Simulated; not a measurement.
# C₂H₈GaN: a spread of methods and bases, part 2 of 2

Gaussian basis; the settings change from run to run. The steps go on from the part before.

### Step 8. SVWN5/def2-TZVP

This run has charge -1, multiplicity 2, restricted open-shell orbitals, a grid of angular degree 23.

Input file in.yaml:

```yaml
crystal:
  periodic: [false, false, false]
  atoms:
    - {symbol: C, position_ang: [-0.158504, 1.312654, -0.463164]}
    - {symbol: N, position_ang: [-0.028822, -0.056193, -0.035907]}
    - {symbol: C, position_ang: [0.732576, -0.193318, 1.178419]}
    - {symbol: Ga, position_ang: [-0.751001, -1.464287, -0.935674]}
    - {symbol: H, position_ang: [-0.740356, 1.377240, -1.384719]}
    - {symbol: H, position_ang: [-0.661501, 1.927452, 0.297716]}
    - {symbol: H, position_ang: [0.823176, 1.772111, -0.650572]}
    - {symbol: H, position_ang: [0.268370, 0.356190, 2.010569]}
    - {symbol: H, position_ang: [1.752951, 0.200686, 1.062155]}
    - {symbol: H, position_ang: [0.809532, -1.242377, 1.470894]}
    - {symbol: H, position_ang: [-1.544039, -1.114729, -2.234522]}
    - {symbol: H, position_ang: [-0.502382, -2.875416, -0.315183]}
basis:
  gaussian: {orbitals: def2-TZVP, final_grid: {core_spheres: 8, valence_spheres: 7, degree: 23}}
total_charge: -1
magnetization: {spin_polarized: false, initial_magnetization: 1}
hamiltonian: {xc: {name: SVWN5}}
```

On the command line:

```
$ dft run in.yaml --threads 4 --pin off --events-out ev --progress --plain --max-ram 10444MiB
```

What it wrote:

```text
Functional definition: SVWN5
  name "SVWN5"
  cite "Dirac, Proc. Camb. Phil. Soc. 26, 376 (1930) doi:10.1017/S0305004100016108"
  cite "Slater, Phys. Rev. 81, 385 (1951) doi:10.1103/PhysRev.81.385"
  cite "Vosko, Wilk & Nusair, Can. J. Phys. 58, 1200 (1980) doi:10.1139/p80-159"
  exchange = slater_x
  correlation = vwn5_c
1235 factors; their error is unknown
mean field evaluation 1: about -55950.3542 eV, gradient 6.5e1 eV
mean field evaluation 2: about -55930.3291 eV, gradient 1.2e2 eV
mean field evaluation 4: about -55957.7532 eV, gradient 6.2e0 eV
mean field evaluation 8: about -55957.8321 eV, gradient 2.5e-1 eV
mean field evaluation 16: about -55957.7969 eV, gradient 1.2e-4 eV
mean field evaluation 32: about -55957.7826 eV, gradient 9.4e-1 eV
mean field -55957.79692796 eV, -2056.4111075455 hartree, gradient 1.4e-5 eV, S^2 0.750000; 6 other end points of the search recorded, 0 dependent functions left out
reference -55957.79696345 eV, -2056.4111088497 hartree; 30, 29 occupied and 159, 160 virtual orbitals, 1235 factors
Total energy: -55957.79696345 eV, -2056.4111088497 hartree
```

Run time: 3.6 s. Hardware: 4 threads of Arm Neoverse V1, shared host.

### Step 9. BLYP/def2-TZVPD

Options: unrestricted orbitals, a point charge of 2.00 e beside it, D3(BJ) dispersion, the search for lower states set to light.

in.yaml, as its differences from that of step 8:

```diff
@@ -16,5 +16,6 @@
 basis:
-  gaussian: {orbitals: def2-TZVP, final_grid: {core_spheres: 8, valence_spheres: 7, degree: 23}}
-total_charge: -1
-magnetization: {spin_polarized: false, initial_magnetization: 1}
-hamiltonian: {xc: {name: SVWN5}}
+  gaussian: {orbitals: def2-TZVPD, point_charges: [{charge: 2.00, position_ang: [5.874, -0.656, 0.302]}]}
+magnetization: {spin_polarized: true, initial_magnetization: 0}
+hamiltonian: {xc: {name: BLYP}, dispersion: d3bj}
+scf: {lower_state_search: light}
+output: {forces: true}
```

The command is unchanged.

What it wrote:

```text
Functional definition: BLYP
  name "BLYP"
  cite "Becke, Phys. Rev. A 38, 3098 (1988) doi:10.1103/PhysRevA.38.3098"
  cite "Lee, Yang & Parr, Phys. Rev. B 37, 785 (1988) doi:10.1103/PhysRevB.37.785"
  parameter beta = 0.0042
  parameter a = 0.04918
  parameter b = 0.132
  parameter c = 0.2533
  parameter d = 0.349
  exchange = b88_x(beta = beta)
  correlation = lyp_c(a = a, b = b, c = c, d = d)
1311 factors; their error is unknown
mean field evaluation 1: about -56055.7797 eV, gradient 6.6e1 eV
mean field evaluation 2: about -55889.9796 eV, gradient 1.6e2 eV
mean field evaluation 4: about -56073.1774 eV, gradient 1.5e1 eV
mean field evaluation 8: about -56073.9000 eV, gradient 2.8e-1 eV
mean field evaluation 16: about -56073.8462 eV, gradient 4.3e-3 eV
mean field -56073.84616230 eV, -2060.6758382464 hartree, gradient 7.3e-5 eV, S^2 0.000000; 1 other end points of the search recorded, 0 dependent functions left out
the calculation of the forces begins
reference -56073.84657033 eV, -2060.6758532413 hartree; 29, 29 occupied and 208, 208 virtual orbitals, 1311 factors
Total energy: -56074.32190021 eV, -2060.6933212924 hartree
Atom 0 at    -0.158504     1.312654    -0.463164 Å, force    -0.312979     0.479066    -0.118369 eV/Å
Atom 1 at    -0.028822    -0.056193    -0.035907 Å, force     0.588105     0.054419     0.354478 eV/Å
Atom 2 at     0.732576    -0.193318     1.178419 Å, force    -0.651968    -0.354276     0.140445 eV/Å
Atom 3 at    -0.751001    -1.464287    -0.935674 Å, force    -0.696511    -0.741708    -0.608489 eV/Å
Atom 4 at    -0.740356     1.377240    -1.384719 Å, force    -0.055820     0.032404    -0.102221 eV/Å
Atom 5 at    -0.661501     1.927452     0.297716 Å, force    -0.041221     0.097974     0.063140 eV/Å
Atom 6 at     0.823176     1.772111    -0.650572 Å, force     0.266144     0.143113    -0.057652 eV/Å
Atom 7 at     0.268370     0.356190     2.010569 Å, force     0.113833     0.117451     0.133755 eV/Å
Atom 8 at     1.752951     0.200686     1.062155 Å, force     0.862573     0.321974    -0.057405 eV/Å
Atom 9 at     0.809532    -1.242377     1.470894 Å, force    -0.029544    -0.197959     0.090931 eV/Å
Atom 10 at    -1.544039    -1.114729    -2.234522 Å, force     0.036924     0.055297     0.002560 eV/Å
Atom 11 at    -0.502382    -2.875416    -0.315183 Å, force     0.156177    -0.059341     0.108984 eV/Å
Dipole moment:    -0.529673     0.109251    -0.039193 e Å
```

Wall time 7 s (4 threads of Arm Neoverse V1, shared host).

Largest force 1.186 eV/Å, dipole 2.60 D, ⟨S²⟩ 0.000.

### Step 10. PBE0/def2-SVPD

This run has charge +1, multiplicity 2, D3(BJ) with three-body dispersion, high accuracy, the search for lower states set to off.

in.yaml, as its differences from that of step 9:

```diff
@@ -16,6 +16,8 @@
 basis:
-  gaussian: {orbitals: def2-TZVPD, point_charges: [{charge: 2.00, position_ang: [5.874, -0.656, 0.302]}]}
-magnetization: {spin_polarized: true, initial_magnetization: 0}
-hamiltonian: {xc: {name: BLYP}, dispersion: d3bj}
-scf: {lower_state_search: light}
+  gaussian: {orbitals: def2-SVPD}
+total_charge: 1
+magnetization: {spin_polarized: true, initial_magnetization: 1}
+hamiltonian: {xc: {name: PBE0}, dispersion: d3bjatm}
+accuracy: high
+scf: {lower_state_search: off}
 output: {forces: true}
```

Same command.

What it wrote:

```text
Functional definition: PBE0
  name "PBE0"
  cite "Adamo & Barone, J. Chem. Phys. 110, 6158 (1999) doi:10.1063/1.478522"
  cite "Perdew, Burke & Ernzerhof, Phys. Rev. Lett. 77, 3865 (1996) doi:10.1103/PhysRevLett.77.3865"
  parent pbe
  parameter a = 0.25
  parameter kappa = 0.804
  parameter beta = 0.06672455060314922
  exchange = (1 - a)*pbe_x(kappa = kappa, mu = beta*pi^2/3) + a*exact_x
  correlation = pbe_c(beta = beta)
these checks for a lower state are left out or cut short: stability, starts, cluster_reference, orbital_swaps, neighbouring_geometries, increment
3309 factors; integrals over basis functions are off by at most 4.3e-9 eV
mean field evaluation 1: about -56022.2767 eV, gradient 6.1e1 eV
mean field evaluation 2: about -55863.3684 eV, gradient 1.5e2 eV
mean field evaluation 4: about -56039.1252 eV, gradient 2.9e1 eV
mean field evaluation 8: about -56043.4815 eV, gradient 8.2e-1 eV
mean field evaluation 16: about -56043.6063 eV, gradient 8.7e-4 eV
mean field -56043.60629370 eV, -2059.5645435727 hartree, gradient 4.4e-8 eV, S^2 0.755206; 0 other end points of the search recorded, 0 dependent functions left out
the calculation of the forces begins
reference -56043.60629766 eV, -2059.5645437184 hartree; 29, 28 occupied and 133, 134 virtual orbitals, 3309 factors
Total energy: -56043.79966346 eV, -2059.5716497805 hartree
Atom 0 at    -0.158504     1.312654    -0.463164 Å, force    -0.441557    -0.225339    -0.654614 eV/Å
Atom 1 at    -0.028822    -0.056193    -0.035907 Å, force     1.641563     3.200710     2.045349 eV/Å
Atom 2 at     0.732576    -0.193318     1.178419 Å, force    -0.092416    -0.815887    -0.010759 eV/Å
Atom 3 at    -0.751001    -1.464287    -0.935674 Å, force    -1.499176    -2.923227    -1.867954 eV/Å
Atom 4 at    -0.740356     1.377240    -1.384719 Å, force    -0.099261    -0.034253    -0.149699 eV/Å
Atom 5 at    -0.661501     1.927452     0.297716 Å, force     0.035228    -0.031730     0.293002 eV/Å
Atom 6 at     0.823176     1.772111    -0.650572 Å, force     0.244666    -0.053594     0.159260 eV/Å
Atom 7 at     0.268370     0.356190     2.010569 Å, force    -0.138111     0.261400    -0.026523 eV/Å
Atom 8 at     1.752951     0.200686     1.062155 Å, force     0.071269     0.239422    -0.160282 eV/Å
Atom 9 at     0.809532    -1.242377     1.470894 Å, force    -0.011721    -0.182097     0.011415 eV/Å
Atom 10 at    -1.544039    -1.114729    -2.234522 Å, force     0.175254     0.230761     0.236586 eV/Å
Atom 11 at    -0.502382    -2.875416    -0.315183 Å, force     0.114262     0.333834     0.124218 eV/Å
Dipole moment:     0.331853     0.647063     0.413475 e Å
Checks for a lower state left out: stability, starts, cluster_reference, orbital_swaps, neighbouring_geometries, increment
```

It took 12 s on 4 threads of Arm Neoverse V1, shared host; peak memory 0.88 GiB.

Largest force 4.138 eV/Å, ⟨S²⟩ 0.755.

### Step 11. The runs in one table

```tsv
level	charge	multiplicity	geometry	functions	energy (eV)	time
SPW92/pcseg-2	0	1	relaxed	245	-55959.476	1.8 s
wB97X/STO-3G	0	1	shaken	41	-55391.533	1.7 s
wPBEh/cc-pVTZ-DK	0	1	relaxed	245	-56581.700	5.5 s
SVWN5/cc-pVTZ-DK	0	1	scaled	245	-56471.290	1.1 s
wB97/x2c-TZVPPall	0	1	relaxed	253	-56597.256	15 s
wB97M-V/aug-cc-pVTZ	0	3	relaxed	381	-56065.669	1.8 min
SVWN5/def2-TZVP	-1	2	relaxed	189	-55957.797	3.6 s
BLYP/def2-TZVPD	0	1	relaxed, point charge	237	-56074.322	7 s
PBE0/def2-SVPD	1	2	relaxed	162	-56043.800	12 s
```

### Step 12. Results

The summary covers parts 1 to 2.

| quantity | value |
| --- | --- |
| runs | 9 |
| quickest | SVWN5/cc-pVTZ-DK, 1.1 s |
| slowest | wB97M-V/aug-cc-pVTZ, 1.8 min |
| spread of total energies, same state and geometry | 637.8 eV |
| dipole, same state and geometry | 0.79 to 1.06 D |

Run time spans a factor of 98, from SVWN5/cc-pVTZ-DK to wB97M-V/aug-cc-pVTZ. The jobs differ in tasks and options as well as level. The totals spread over 638 eV; they can't be compared across methods or bases. At the PBE0-D4/def2-TZVP geometry and in the same state, runs without warnings or point charges leave forces up to 0.58 eV/Å (SPW92/pcseg-2).
